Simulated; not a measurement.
# GePH (singlet): one geometry, many settings at a displaced geometry (v1)

What do other methods and options give for GePH (singlet) at this geometry, and how long do they take?

Method: the settings change from run to run; program: unnamed code, Gaussian basis.

8 further runs of the same task are left out: 4 that didn't finish, 4 set aside as unsound or not needed.

### Step 1. The system

The geometry is a PBE0/def2-TZVP stationary point (not a proven minimum) with its atoms shifted at random (size 0.040 Å). No spin-orbit coupling is included. The filled d shell of Ge may be among the frozen orbitals whatever the setting's name suggests; the logs give the count.

3 atoms, charge 0, spin multiplicity 1.

Atoms are counted from 1 here; the program's logs count them from 0.

Bond lengths: Ge1–P2 2.006 Å, Ge1–H3 1.469 Å. Angles: P2–Ge1–H3 177.8°.

Coordinates:

```xyz
3
charge 0, multiplicity 1
Ge   -0.0154   -0.0090    0.1794
P    -0.0163   -0.0252   -1.8268
H     0.0317    0.0342    1.6474
```

### Step 2. BCCD on RHF/STO-3G

Contents of in.yaml:

```yaml
crystal:
  periodic: [false, false, false]
  atoms:
    - {symbol: Ge, position_ang: [-0.015433, -0.009008, 0.179440]}
    - {symbol: P, position_ang: [-0.016266, -0.025151, -1.826813]}
    - {symbol: H, position_ang: [0.031698, 0.034159, 1.647373]}
basis:
  gaussian: {orbitals: STO-3G}
magnetization: {spin_polarized: false}
correlation: {method: bccd, electrons: outside_noble_gas}
accuracy: high
```

Launch:

```
> dft run in.yaml --threads 1 --pin off --events-out ev --progress --plain --max-ram 2393MiB
```

Output (excerpt; [...] marks lines left out):

```text
Functional definition: HF
  name "HF"
  cite "Fock, Z. Phys. 61, 126 (1930) doi:10.1007/BF01340294"
  parent pbe
[...]
401 factors; integrals over basis functions are off by at most 3.9e-9 eV
[...]
mean field -65011.77998959 eV, -2389.1388480502 hartree, gradient 3.0e-8 eV, S^2 0.000000; 8 other end points of the search recorded, 0 dependent functions left out; unrestricted orbitals would lower it
determinant -65011.77998959 eV, -2389.1388480502 hartree, with singles and doubles -65015.65453247 eV, -2389.2812348748 hartree
determinant -65004.23689921 eV, -2388.8616445916 hartree, with singles and doubles -65005.62038060 eV, -2388.9124865948 hartree
determinant -65004.22629380 eV, -2388.8612548502 hartree, with singles and doubles -65005.60502379 eV, -2388.9119222428 hartree
unrestricted determinant -65012.82105788 eV, -2389.1771066041 hartree, S^2 1.2288
19 core orbitals not correlated, not the lowest: weight in the atoms' cores, before any rotation towards them, 0.844 or more for the frozen orbitals, at most 0.076 for the correlated occupied ones
reference -65011.77998959 eV, -2389.1388480502 hartree; 5, 5 occupied and 4, 4 virtual orbitals, 401 factors
second order -3.65947347 eV of doubles, -0.00000000 eV of singles
cycle   1  -3.86994528 eV  change    4.6e-3 eV  update   2.2e-2
[...]
cycle  20  -3.86609732 eV  change   1.9e-10 eV  update  2.2e-10
WARN: the results are in doubt because among natural orbitals full CI differs from the method by -0.111 eV
Total energy: -65015.64608691 eV, -2389.2809245061 hartree
In doubt: among natural orbitals full CI differs from the method by -0.111 eV
```

Wall time 2.2 s (1 thread of AMD EPYC, shared host).

From the report: correlation -3.8661 eV; largest double amplitude 0.21. The program marks this result as in doubt; its last lines say why.

### Step 3. CCSDT(Q)/B on RHF/6-31G

Edit in.yaml of step 2 so:

```diff
@@ -7,5 +7,4 @@
 basis:
-  gaussian: {orbitals: STO-3G}
+  gaussian: {orbitals: 6-31G}
 magnetization: {spin_polarized: false}
-correlation: {method: bccd, electrons: outside_noble_gas}
-accuracy: high
+correlation: {method: ccsdt_q_b, electrons: outside_noble_gas}
```

Same command.

Output (excerpt; [...] marks lines left out):

```text
Functional definition: HF
  name "HF"
  cite "Fock, Z. Phys. 61, 126 (1930) doi:10.1007/BF01340294"
  parent pbe
[...]
741 factors; integrals over basis functions are off by at most 4.8e-8 eV
[...]
mean field -65748.85804944 eV, -2416.2259671402 hartree, gradient 1.5e-6 eV, S^2 0.000000; 0 other end points of the search recorded, 0 dependent functions left out; unrestricted orbitals would lower it
19 core orbitals not correlated: weight in the atoms' cores, before any rotation towards them, 0.995 or more for the frozen orbitals, at most 0.002 for the correlated occupied ones
reference -65748.85804944 eV, -2416.2259671402 hartree; 5, 5 occupied and 20, 20 virtual orbitals, 741 factors
second order -3.57879064 eV of doubles, -0.00000000 eV of singles
cycle   1  -3.55807444 eV  change    2.1e-2 eV  update   1.2e-1
[...]
cycle  15  -4.02862435 eV  change    4.6e-7 eV  update   3.1e-7
perturbative correction -0.03477321 eV, -0.0012778917 hartree
Total energy: -65752.92144699 eV, -2416.3752942461 hartree
```

It took 3.8 s on 1 thread of AMD EPYC, shared host.

From the report: correlation -4.0634 eV; T1 0.018; largest double amplitude 0.16.

### Step 4. MP2 on UHF/aug-cc-pVDZ

Edit in.yaml of step 3 so:

```diff
@@ -7,4 +7,4 @@
 basis:
-  gaussian: {orbitals: 6-31G}
-magnetization: {spin_polarized: false}
-correlation: {method: ccsdt_q_b, electrons: outside_noble_gas}
+  gaussian: {orbitals: aug-cc-pVDZ}
+magnetization: {spin_polarized: true, initial_magnetization: 0}
+correlation: {method: mp2, electrons: outside_noble_gas}
```

The command is unchanged.

Output (excerpt; [...] marks lines left out):

```text
Functional definition: HF
  name "HF"
  cite "Fock, Z. Phys. 61, 126 (1930) doi:10.1007/BF01340294"
  parent pbe
[...]
773 factors; integrals over basis functions are off by at most 9.7e-4 eV
[...]
mean field -65758.98867119 eV, -2416.5982606227 hartree, gradient 1.6e-6 eV, S^2 0.746591; 2 other end points of the search recorded, 0 dependent functions left out
19 core orbitals not correlated: weight in the atoms' cores, before any rotation towards them, 0.998 or more for the frozen orbitals, at most 0.001 for the correlated occupied ones
reference -65758.98867119 eV, -2416.5982606227 hartree; 5, 5 occupied and 48, 48 virtual orbitals, 773 factors
second order -4.88969089 eV of doubles, -0.00000000 eV of singles
Total energy: -65763.87836208 eV, -2416.7779534488 hartree
```

It took 6 s on 1 thread of AMD EPYC, shared host.

From the report: ⟨S²⟩ of the determinant 0.747 (pure singlet: 0.00). The determinant is far from a pure spin state, so its energy mixes those of several spin states (harmless only where they are near-degenerate, as at dissociation).

### Step 5. CCSD on UHF/def2-mTZVP

Edit in.yaml of step 4 so:

```diff
@@ -7,4 +7,4 @@
 basis:
-  gaussian: {orbitals: aug-cc-pVDZ}
+  gaussian: {orbitals: def2-mTZVP}
 magnetization: {spin_polarized: true, initial_magnetization: 0}
-correlation: {method: mp2, electrons: outside_noble_gas}
+correlation: {method: ccsd, electrons: valence}
```

The command is unchanged.

Output (excerpt; [...] marks lines left out):

```text
Functional definition: HF
  name "HF"
  cite "Fock, Z. Phys. 61, 126 (1930) doi:10.1007/BF01340294"
  parent pbe
[...]
548 factors; integrals over basis functions are off by at most 9.0e-4 eV
[...]
mean field -65759.61736065 eV, -2416.6213645343 hartree, gradient 1.6e-6 eV, S^2 0.787323; 5 other end points of the search recorded, 0 dependent functions left out
determinant -65759.61736065 eV, -2416.6213645343 hartree, with singles and doubles -65768.46754174 eV, -2416.9466026906 hartree
determinant -65757.00891046 eV, -2416.5255057579 hartree, with singles and doubles -65765.16644001 eV, -2416.8252894394 hartree
determinant -65756.99621215 eV, -2416.5250391035 hartree, with singles and doubles -65765.15575044 eV, -2416.8248966049 hartree
determinant -65759.36786444 eV, -2416.6121957178 hartree, with singles and doubles -65768.51558246 eV, -2416.9483681544 hartree
14 core orbitals not correlated: weight in the atoms' cores, before any rotation towards them, 1.000 or more for the frozen orbitals, at most 0.000 for the correlated occupied ones
reference -65759.61736065 eV, -2416.6213645343 hartree; 10, 10 occupied and 37, 37 virtual orbitals, 548 factors
second order -7.84149665 eV of doubles, -0.00000000 eV of singles
cycle   1  -8.84663430 eV  change    3.5e-3 eV  update   3.7e-3
[...]
cycle   9  -8.85459646 eV  change   -3.0e-6 eV  update   6.6e-6
Total energy: -65768.47195711 eV, -2416.9467649525 hartree
```

It took 20 s on 1 thread of AMD EPYC, shared host.

From the report: ⟨S²⟩ of the determinant 0.787 (pure singlet: 0.00); correlation -8.8546 eV; T1 0.071; largest double amplitude 0.14. The determinant is far from a pure spin state, so its energy mixes those of several spin states (harmless only where they are near-degenerate, as at dissociation).

### Step 6. CASSCF(2,3)/STO-3G

Contents of in.yaml:

```yaml
crystal:
  periodic: [false, false, false]
  atoms:
    - {symbol: Ge, position_ang: [-0.015433, -0.009008, 0.179440]}
    - {symbol: P, position_ang: [-0.016266, -0.025151, -1.826813]}
    - {symbol: H, position_ang: [0.031698, 0.034159, 1.647373]}
basis:
  gaussian: {orbitals: STO-3G}
correlation: {active_space: {window: {electrons: 2, orbitals: 3}}}
accuracy: high
scf: {lower_state_search: off}
```

Launched as before.

Output:

```text
Functional definition: HF
  name "HF"
  cite "Fock, Z. Phys. 61, 126 (1930) doi:10.1007/BF01340294"
  parent pbe
  exchange = exact_x
  correlation = 0
these checks for a lower state are left out or cut short: stability, starts, cluster_reference, orbital_swaps, neighbouring_geometries, increment
401 factors; integrals over basis functions are off by at most 3.9e-9 eV
mean field evaluation 1: about -65010.4712 eV, gradient 1.7e1 eV
mean field evaluation 2: about -65010.4864 eV, gradient 1.7e1 eV
mean field evaluation 4: about -65011.7633 eV, gradient 1.5e0 eV
mean field evaluation 8: about -65011.7800 eV, gradient 8.3e-3 eV
mean field -65011.77998959 eV, -2389.1388480502 hartree, gradient 3.0e-8 eV, S^2 0.000000; 0 other end points of the search recorded, 0 dependent functions left out
reference -65011.77998959 eV, -2389.1388480502 hartree; 24, 24 occupied and 4, 4 virtual orbitals, 401 factors
state -65012.77612616 eV, -2389.1754553939 hartree
Total energy: -65012.77612616 eV, -2389.1754553939 hartree
Checks for a lower state left out: stability, starts, cluster_reference, orbital_swaps, neighbouring_geometries, increment
```

It took 0.7 s on 1 thread of AMD EPYC, shared host.

From the report: 9 determinants; active occupations 1.84, 0.16, 0.00.

### Step 7. HF/def2-SVPD

Edit in.yaml of step 6 so:

```diff
@@ -7,5 +7,6 @@
 basis:
-  gaussian: {orbitals: STO-3G}
-correlation: {active_space: {window: {electrons: 2, orbitals: 3}}}
-accuracy: high
+  gaussian: {orbitals: def2-SVPD}
+magnetization: {spin_polarized: false}
+hamiltonian: {xc: hf}
 scf: {lower_state_search: off}
+output: {orbitals: {seedname: orbitals}}
```

The command is unchanged.

Output:

```text
Functional definition: HF
  name "HF"
  cite "Fock, Z. Phys. 61, 126 (1930) doi:10.1007/BF01340294"
  parent pbe
  exchange = exact_x
  correlation = 0
these checks for a lower state are left out or cut short: stability, starts, cluster_reference, orbital_swaps, neighbouring_geometries, increment
665 factors; integrals over basis functions are off by at most 1.3e-3 eV
mean field evaluation 1: about -65748.1713 eV, gradient 1.7e1 eV
mean field evaluation 2: about -65748.1835 eV, gradient 1.7e1 eV
mean field evaluation 4: about -65749.4296 eV, gradient 1.9e0 eV
mean field evaluation 8: about -65749.4563 eV, gradient 2.5e-1 eV
mean field evaluation 16: about -65749.4571 eV, gradient 2.4e-6 eV
mean field -65749.45713206 eV, -2416.2479830203 hartree, gradient 2.4e-6 eV, S^2 0.000000; 0 other end points of the search recorded, 0 dependent functions left out
reference -65749.45713206 eV, -2416.2479830203 hartree; 24, 24 occupied and 46, 46 virtual orbitals, 665 factors
Total energy: -65749.45713206 eV, -2416.2479830203 hartree
Checks for a lower state left out: stability, starts, cluster_reference, orbital_swaps, neighbouring_geometries, increment
```

It took 1.1 s on 1 thread of AMD EPYC, shared host.

### Step 8. MRCISD+Q(4,4)/STO-3G

Contents of in.yaml:

```yaml
crystal:
  periodic: [false, false, false]
  atoms:
    - {symbol: Ge, position_ang: [-0.015433, -0.009008, 0.179440]}
    - {symbol: P, position_ang: [-0.016266, -0.025151, -1.826813]}
    - {symbol: H, position_ang: [0.031698, 0.034159, 1.647373]}
basis:
  gaussian: {orbitals: STO-3G}
correlation: {method: fic_mrcisd_q, electrons: valence, active_space: {window: {electrons: 4, orbitals: 4}}}
```

Same command.

Output (excerpt; [...] marks lines left out):

```text
Functional definition: HF
  name "HF"
  cite "Fock, Z. Phys. 61, 126 (1930) doi:10.1007/BF01340294"
  parent pbe
[...]
285 factors; integrals over basis functions are off by at most 1.6e-5 eV
[...]
mean field -65011.77992977 eV, -2389.1388458519 hartree, gradient 2.4e-6 eV, S^2 0.000000; 8 other end points of the search recorded, 0 dependent functions left out; unrestricted orbitals would lower it
reference -65011.77992977 eV, -2389.1388458519 hartree; 24, 24 occupied and 4, 4 virtual orbitals, 285 factors
state -65014.22624497 eV, -2389.2287462774 hartree
contracted CI cycle   1: correlation 0.00000000 eV, 0.0000000000 hartree, residual 7.34e0 eV
contracted CI cycle   2: correlation -1.53728731 eV, -0.0564942665 hartree, residual 1.84e0 eV
contracted CI cycle   3: correlation -1.62595439 eV, -0.0597527216 hartree, residual 6.50e-1 eV
contracted CI cycle   4: correlation -1.63644413 eV, -0.0601382126 hartree, residual 2.09e-1 eV
contracted CI cycle   5: correlation -1.63767389 eV, -0.0601834055 hartree, residual 7.66e-2 eV
contracted CI cycle   6: correlation -1.63781243 eV, -0.0601884965 hartree, residual 2.27e-2 eV
contracted CI cycle   7: correlation -1.63782489 eV, -0.0601889545 hartree, residual 7.15e-3 eV
contracted CI cycle   8: correlation -1.63782617 eV, -0.0601890016 hartree, residual 2.34e-3 eV
contracted CI cycle   9: correlation -1.63782631 eV, -0.0601890068 hartree, residual 7.59e-4 eV
state -65014.22624497 eV, -2389.2287462774 hartree; corrected -65015.95869940 eV, -2389.2924128034 hartree
Total energy: -65015.95869940 eV, -2389.2924128034 hartree
```

Run time: 2.1 s. Hardware: 1 thread of AMD EPYC, shared host.

From the report: 20 determinants; active occupations 1.85, 1.85, 0.15, 0.15.

### Step 9. BCCD(T) on UHF/def2-mTZVP

Contents of in.yaml:

```yaml
crystal:
  periodic: [false, false, false]
  atoms:
    - {symbol: Ge, position_ang: [-0.015433, -0.009008, 0.179440]}
    - {symbol: P, position_ang: [-0.016266, -0.025151, -1.826813]}
    - {symbol: H, position_ang: [0.031698, 0.034159, 1.647373]}
basis:
  gaussian: {orbitals: def2-mTZVP}
magnetization: {spin_polarized: true, initial_magnetization: 0}
correlation: {method: bccd_t, electrons: outside_noble_gas}
output: {forces: true}
```

The command is unchanged.

Output (excerpt; [...] marks lines left out):

```text
Functional definition: HF
  name "HF"
  cite "Fock, Z. Phys. 61, 126 (1930) doi:10.1007/BF01340294"
  parent pbe
[...]
548 factors; integrals over basis functions are off by at most 9.0e-4 eV
[...]
mean field -65759.61736065 eV, -2416.6213645343 hartree, gradient 1.6e-6 eV, S^2 0.787323; 5 other end points of the search recorded, 0 dependent functions left out
determinant -65759.61736065 eV, -2416.6213645343 hartree, with singles and doubles -65765.32615925 eV, -2416.8311590134 hartree
determinant -65757.00891046 eV, -2416.5255057579 hartree, with singles and doubles -65762.04360771 eV, -2416.7105274693 hartree
determinant -65756.99621215 eV, -2416.5250391035 hartree, with singles and doubles -65762.03240466 eV, -2416.7101157647 hartree
19 core orbitals not correlated: weight in the atoms' cores, before any rotation towards them, 0.998 or more for the frozen orbitals, at most 0.001 for the correlated occupied ones
reference -65759.61736065 eV, -2416.6213645343 hartree; 5, 5 occupied and 37, 37 virtual orbitals, 548 factors
second order -4.46495600 eV of doubles, -0.00000000 eV of singles
cycle   1  -5.69161192 eV  change   -1.4e-1 eV  update   7.3e-2
[...]
cycle  16  -5.73190076 eV  change    9.1e-7 eV  update   8.7e-7
perturbative correction -0.40439154 eV, -0.0148611151 hartree
[...]
Total energy: -65765.75365295 eV, -2416.8468691171 hartree
Atom 0 at    -0.015433    -0.009008     0.179440 Å, force    -0.028593    -0.023578    -0.554457 eV/Å
Atom 1 at    -0.016266    -0.025151    -1.826813 Å, force    -0.007890    -0.012322    -0.901788 eV/Å
Atom 2 at     0.031698     0.034159     1.647373 Å, force     0.036483     0.035900     1.456245 eV/Å
Dipole moment:     0.006803     0.008008     0.440739 e Å
```

It took 24 s on 1 thread of AMD EPYC, shared host.

From the report: ⟨S²⟩ of the determinant 0.787 (pure singlet: 0.00); correlation -6.1363 eV; largest double amplitude 0.13. The determinant is far from a pure spin state, so its energy mixes those of several spin states (harmless only where they are near-degenerate, as at dissociation).

### Step 10. BCCD on UHF/def2-SVP

Edit in.yaml of step 9 so:

```diff
@@ -7,5 +7,6 @@
 basis:
-  gaussian: {orbitals: def2-mTZVP}
+  gaussian: {orbitals: def2-SVP}
 magnetization: {spin_polarized: true, initial_magnetization: 0}
-correlation: {method: bccd_t, electrons: outside_noble_gas}
+correlation: {method: bccd, electrons: valence}
+scf: {lower_state_search: light}
 output: {forces: true}
```

Same command.

Output (excerpt; [...] marks lines left out):

```text
Functional definition: HF
  name "HF"
  cite "Fock, Z. Phys. 61, 126 (1930) doi:10.1007/BF01340294"
  parent pbe
[...]
527 factors; integrals over basis functions are off by at most 1.3e-3 eV
[...]
mean field -65749.62074471 eV, -2416.2539956743 hartree, gradient 2.1e-6 eV, S^2 0.773881; 5 other end points of the search recorded, 0 dependent functions left out
determinant -65749.62074471 eV, -2416.2539956743 hartree, with singles and doubles -65758.90909269 eV, -2416.5953361669 hartree
determinant -65746.98587479 eV, -2416.1571659908 hartree, with singles and doubles -65755.57321073 eV, -2416.4727447660 hartree
determinant -65746.97177895 eV, -2416.1566479784 hartree, with singles and doubles -65755.56115885 eV, -2416.4723018674 hartree
14 core orbitals not correlated: weight in the atoms' cores, before any rotation towards them, 1.000 or more for the frozen orbitals, at most 0.000 for the correlated occupied ones
reference -65749.62074471 eV, -2416.2539956743 hartree; 10, 10 occupied and 31, 31 virtual orbitals, 527 factors
second order -8.34915739 eV of doubles, -0.00000000 eV of singles
cycle   1  -9.25589861 eV  change    3.2e-2 eV  update   7.1e-2
[...]
cycle  16  -9.28867968 eV  change    8.1e-7 eV  update   9.3e-7
WARN: the results are in doubt because among natural orbitals full CI differs from the method by -0.085 eV
[...]
Total energy: -65758.90942438 eV, -2416.5953483564 hartree
Atom 0 at    -0.015433    -0.009008     0.179440 Å, force    -0.006854    -0.009782    -0.664671 eV/Å
Atom 1 at    -0.016266    -0.025151    -1.826813 Å, force    -0.010314    -0.009311    -0.303751 eV/Å
Atom 2 at     0.031698     0.034159     1.647373 Å, force     0.017169     0.019093     0.968422 eV/Å
Dipole moment:     0.006705     0.007860     0.430176 e Å
In doubt: among natural orbitals full CI differs from the method by -0.085 eV
```

Run time: 26 s. Hardware: 1 thread of AMD EPYC, shared host.

From the report: ⟨S²⟩ of the determinant 0.774 (pure singlet: 0.00); correlation -9.2887 eV; largest double amplitude 0.13. The determinant is far from a pure spin state, so its energy mixes those of several spin states (harmless only where they are near-degenerate, as at dissociation). Mind the lines of doubt at the end of the log.

### Step 11. All runs side by side

 † marks a result that the program doubts.

```
                    level         correlated  functions  energy (eV)   time
     BCCD on RHF/STO-3G †  outside noble gas         28  -65015.6461  2.2 s
  CCSDT(Q)/B on RHF/6-31G  outside noble gas         44  -65752.9214  3.8 s
   MP2 on UHF/aug-cc-pVDZ  outside noble gas         72  -65763.8784    6 s
   CCSD on UHF/def2-mTZVP            valence         61  -65768.4720   20 s
       CASSCF(2,3)/STO-3G                            28  -65012.7761  0.7 s
             HF/def2-SVPD                            70  -65749.4571  1.1 s
     MRCISD+Q(4,4)/STO-3G            valence         28  -65015.9587  2.1 s
BCCD(T) on UHF/def2-mTZVP  outside noble gas         61  -65765.7537   24 s
   BCCD on UHF/def2-SVP †            valence         55  -65758.9094   26 s
```

### Step 12. Results

| quantity | value |
| --- | --- |
| runs | 9 |
| quickest | CASSCF(2,3)/STO-3G, 0.7 s |
| slowest | BCCD on UHF/def2-SVP †, 26 s |

**Reading.** Total energies in different bases, with other cores or another treatment of relativity can't be set against each other. BCCD on UHF/def2-SVP † took 37 times as long as CASSCF(2,3)/STO-3G; the jobs differ in more than the method.
